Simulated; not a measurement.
# ThP: response to strain

Aim: deform ThP (x and y strained by +1 %, z held) and compute stress, forces and field gradients with LAPW, PAW and all-electron datasets made for the crystal.

Program: an electronic-structure code. Level of theory: DFT PBE, scalar-relativistic. These are calculated values, not measurements.

**1. The starting structure**

It takes space group Fm-3m (No. 225, cubic). The conventional cell has a = 5.827 Å, b = 5.827 Å, c = 5.827 Å, α = 90.00°, β = 90.00°, γ = 90.00°. Th (site symmetry m-3m) is surrounded by 6 P at 2.91 Å. P (site symmetry m-3m) is surrounded by 6 Th at 2.91 Å.

Coordinates:

```
CELL_PARAMETERS angstrom
0.00000 2.91350 2.91350
2.91350 0.00000 2.91350
2.91350 2.91350 0.00000
ATOMIC_POSITIONS crystal
Th 0.00000 0.00000 0.00000
P 0.50000 0.50000 0.50000
```

Atoms are numbered in the order of the input: Th1, P2.

**2. The deformed structure**

Space group Fm-3m before, I4/mmm after.

**3. Full-potential LAPW**

input.yaml reads:

```yaml
crystal:
  lattice:
    - [0.0, 2.942635, 2.9135]
    - [2.942635, 0.0, 2.9135]
    - [2.942635, 2.942635, 0.0]
  atoms:
    - { symbol: Th, position: [0.0, 0.0, 0.0] }
    - { symbol: P, position: [0.5, 0.5, 0.5] }
kpoints:
  mp_grid: { grid: [11, 11, 11] }
scf:
  occupations: { method: fermi_dirac, width: 0.03 }
hamiltonian:
  xc: pbe
  pseudopotentials: { kind: all_electron, lapw: { basis_error: 0.0005 } }
output:
  forces: true
  stress: true
  eigenvalues: true
```

Output, shortened:

```text
LAPW: plane waves up to 6.827 Å⁻¹, error target 5.0e-4 eV per atom; small_component_spin mean_spin; P in spheres of 1.301 Å, 13 of its electrons in bands, Dirac shells []; Th in spheres of 1.613 Å, 30 of its electrons in bands, Dirac shells []
[...]
Pseudopotentials: kind: all_electron
Pseudopotential: Th, LAPW, valence charge 30, Koelling and Harmon's equation, gaussian nucleus
Pseudopotential: P, LAPW, valence charge 13, Koelling and Harmon's equation, gaussian nucleus
Functional definition: PBE
[...]
Crystal: 2 atoms, lattice volume = 50.457 Å³
Basis set: ecut = 177.57336435938956 eV, 283 PW (Γ), FFT grids on a1, a2, −a2+a3, exchange–correlation at level 2
Bands: 26, of which v1, the nominal top of the filled ones, is band 22 counted from 1 (21 counted from 0)
Symmetry: 16 space group operations
Space group: I4/mmm (ITA 139), of the structure as read, at distance tolerance 3.7e-5 Å
k-points: 126 of 1331
[...]
SCF iter   1: F=—  HF=-728615.159866 eV  |F-HF|=—  |Δ(HF+E_count)|=         —  Δρ=2.96e-2  dr2=9.57e-1  ethr=2.23e-3  ⟨swp⟩=2.0  Hψ=21432  notcnv=0
[...]
the basis was enlarged: its passes take 305.3 KiB over the memory plan, 1 of 1 planned eigensolver slots
[...]
SCF iter  10: F=-728614.916806 eV  HF=-728614.916806 eV  |F-HF|=6.97e-8  |Δ(HF+E_count)|=   4.12e-8  Δρ=7.31e-6  dr2=6.05e-8  ethr=7.41e-10  ⟨swp⟩=2.8  Hψ=10037  notcnv=0
[...]
the search or the solves at the SCF's close seem to have found levels that the self-consistency loop had missed (the run counts 1). By its estimate they hold under 1e-12 electrons; where the run keeps them, the occupations were computed again with them
SCF converged after 10 iterations
Free energy (F): -728614.916806 eV
[...]
E sigma→0 (E₀):  -728614.914829 eV
Entropy (-TS):   -0.003953 eV (-1.977 meV/atom)
Fermi energy:    16.707435 eV
[...]
--- Forces (eV/Å), atoms counted from 1 ---
  atom   1  Th     0.00000000     0.00000000     0.00000000
  atom   2  P     -0.00000000     0.00000000     0.00000000
[...]
--- Stress (GPa, compression-positive) ---
       -1.189445       0.000000       0.000000
        0.000000      -1.189445      -0.000000
        0.000000      -0.000000       1.132548
  P = ⅓ Tr σ = -0.4154 GPa (-4.154 kbar)
--- Band table (eV; the first three rows and the last of 126) ---
  k-point 0: bands = ["-258.9916", "-166.7819", "-166.7819", "-166.7765", "-151.0565", "-101.5302", "-101.5302", "-101.5263", "-67.3811", "-67.3776", "-67.3775", "-67.3775", "-67.3722", "-22.8938", "-0.5940", "-0.5863", "-0.5863", "5.6927", "15.0374", "15.0374", "15.0794", "16.8679", [...]
[...]
```

It took 14 s on 1 thread, shared host.

This run gives: pressure -0.42 GPa; no gap.

**4. PAW with frozen cores**

input.yaml, as its differences from that of step 3:

```diff
@@ -14,3 +14,3 @@
   xc: pbe
-  pseudopotentials: { kind: all_electron, lapw: { basis_error: 0.0005 } }
+  pseudopotentials: { kind: paw }
 output:
@@ -19 +19,2 @@
   eigenvalues: true
+  efg: { contact_densities: true }
```

Output, shortened:

```text
Th: output.efg is read without spin–orbit coupling, which moves field gradients at and beside such atoms by some per cent and up to a factor of two; PAW files take it under magnetization.noncollinear and magnetization.spin_orbit
[...]
Pseudopotentials: kind: paw
Pseudopotential: Th, paw, valence charge 12, recommended cutoff 420 eV (normal)
Pseudopotential: P, paw, valence charge 5, recommended cutoff 420 eV (normal)
[... 1 set-up line as earlier in the session ...]
[...]
Crystal: 2 atoms, lattice volume = 50.457 Å³
Basis set: ecut = 420 eV, 957 PW (Γ), exchange–correlation on 60×60×60 points (8 copies of the dense FFT grid, shifted against one another)
Bands: 13, of which v1, the nominal top of the filled ones, is band 9 counted from 1 (8 counted from 0)
[... 2 set-up lines as earlier in the session ...]
k-points: 126 of 1331
[...]
--- Forces (eV/Å), atoms counted from 1 ---
  atom   1  Th     0.00000000    -0.00000000     0.00000000
  atom   2  P     -0.00000000     0.00000000    -0.00000000
[...]
--- Stress (GPa, compression-positive) ---
       -1.234456       0.000000       0.000000
        0.000000      -1.234456       0.000000
        0.000000       0.000000       1.086447
  P = ⅓ Tr σ = -0.4608 GPa (-4.608 kbar)
--- PAW observables at the nuclei: V_zz in 10²¹ V/m², potentials from the cell's mean, atoms counted from 1 ---
  atom   1  Th V_zz =    -3.946410   η = 0.0000   by run symmetry: allowed
            electrostatic potential = -20417.911937 V   contact ρ = 31074659.707945 e/Å³
  atom   2  P  V_zz =    -0.478924   η = 0.0000   by run symmetry: allowed
            electrostatic potential = -1502.809602 V   contact ρ = 16019.476180 e/Å³
--- Band table (eV; the first three rows and the last of 126) ---
  k-point 0: bands = ["-26.7225", "-4.4183", "-4.4109", "-4.4109", "1.8725", "11.2156", "11.2156", "11.2577", "13.0470", "13.0470", "13.1444", "14.1147", "14.1352"]
[...]
```

Wall time 4.2 s (1 thread, shared host).

Read from it: pressure -0.46 GPa; no gap; Vzz Th1 -3.95 (η = 0.00), P2 -0.48 (η = 0.00) (10²¹ V/m²).

**5. All-electron PAW on datasets made for the crystal**

input.yaml, as its differences from that of step 4:

```diff
@@ -14,3 +14,3 @@
   xc: pbe
-  pseudopotentials: { kind: paw }
+  pseudopotentials: { kind: all_electron, datasets: crystal }
 output:
```

Output, shortened:

```text
[...]
Th: output.efg is read without spin–orbit coupling, which moves field gradients at and beside such atoms by some per cent and up to a factor of two; PAW files take it under magnetization.noncollinear and magnetization.spin_orbit
[...]
[... 1 set-up line as earlier in the session ...]
Pseudopotential: Th, paw, valence charge 12, recommended cutoff 280 eV (normal), Koelling and Harmon's equation, gaussian nucleus
Pseudopotential: P, paw, valence charge 5, recommended cutoff 280 eV (normal), Koelling and Harmon's equation, gaussian nucleus
[... 1 set-up line as earlier in the session ...]
[...]
Crystal: 2 atoms, lattice volume = 50.457 Å³
Basis set: ecut = 280 eV, 535 PW (Γ), exchange–correlation on 48×48×48 points (8 copies of the dense FFT grid, shifted against one another)
Bands: 13, of which v1, the nominal top of the filled ones, is band 9 counted from 1 (8 counted from 0)
[... 1 set-up line as earlier in the session ...]
[...]
--- Forces (eV/Å), atoms counted from 1 ---
  atom   1  Th     0.00000000     0.00000000     0.00000000
  atom   2  P     -0.00000000    -0.00000000    -0.00000000
[...]
--- Stress (GPa, compression-positive) ---
       -1.188460       0.000000       0.000000
        0.000000      -1.188460       0.000000
        0.000000       0.000000       1.133776
  P = ⅓ Tr σ = -0.4144 GPa (-4.144 kbar)
--- PAW observables at the nuclei: V_zz in 10²¹ V/m², potentials from the cell's mean, atoms counted from 1 ---
  atom   1  Th V_zz =    -3.952453   η = 0.0000   by run symmetry: allowed
            electrostatic potential = -20418.077825 V   contact ρ = 31047121.942772 e/Å³
  atom   2  P  V_zz =    -0.478637   η = 0.0000   by run symmetry: allowed
            electrostatic potential = -1502.582267 V   contact ρ = 16032.429839 e/Å³
--- Band table (eV; the first three rows and the last of 126) ---
  k-point 0: bands = ["-22.8938", "-0.5940", "-0.5864", "-0.5864", "5.6928", "15.0374", "15.0374", "15.0794", "16.8679", "16.8679", "16.9653", "17.9425"]
[...]
```

Run time: 10 s. Hardware: 1 thread, shared host.

Result: pressure -0.41 GPa; no gap; Vzz Th1 -3.95 (η = 0.00), P2 -0.48 (η = 0.00) (10²¹ V/m²).

**6. Stress and forces compared**

Stress (GPa, compression positive):

```
          method     xx     yy    zz    yz    xz    xy
            LAPW  -1.19  -1.19  1.13  0.00  0.00  0.00
             PAW  -1.23  -1.23  1.09  0.00  0.00  0.00
crystal datasets  -1.19  -1.19  1.13  0.00  0.00  0.00
```

| method | pressure (GPa) | Vzz Th1 (10²¹ V/m²) | Vzz P2 (10²¹ V/m²) | SCF cycles, all passes | time |
| --- | --- | --- | --- | --- | --- |
| LAPW | -0.42 | – | – | 10 | 14 s |
| PAW | -0.46 | -3.95 | -0.48 | 6 | 4.2 s |
| crystal datasets | -0.41 | -3.95 | -0.48 | 9 | 10 s |

**7. What came out**

| quantity | value |
| --- | --- |
| pressure | LAPW -0.42, PAW -0.46, crystal datasets -0.41 GPa |
| largest shear or deviatoric stress (LAPW) | 1.55 GPa |

In words: The largest part of the stress beyond the pressure is 1.55 GPa in size, in the zz component; the atoms are carried along and not relaxed. No run of the undeformed cell stands beside it, so the pressure holds what the given cell had before the change. PAW: stress within 0.05 GPa of LAPW. Crystal datasets: stress within 0.01 GPa of LAPW. Spin-orbit coupling is left out, though the cell holds Th; in elements this heavy it can shift bands and gaps by tenths of an eV.
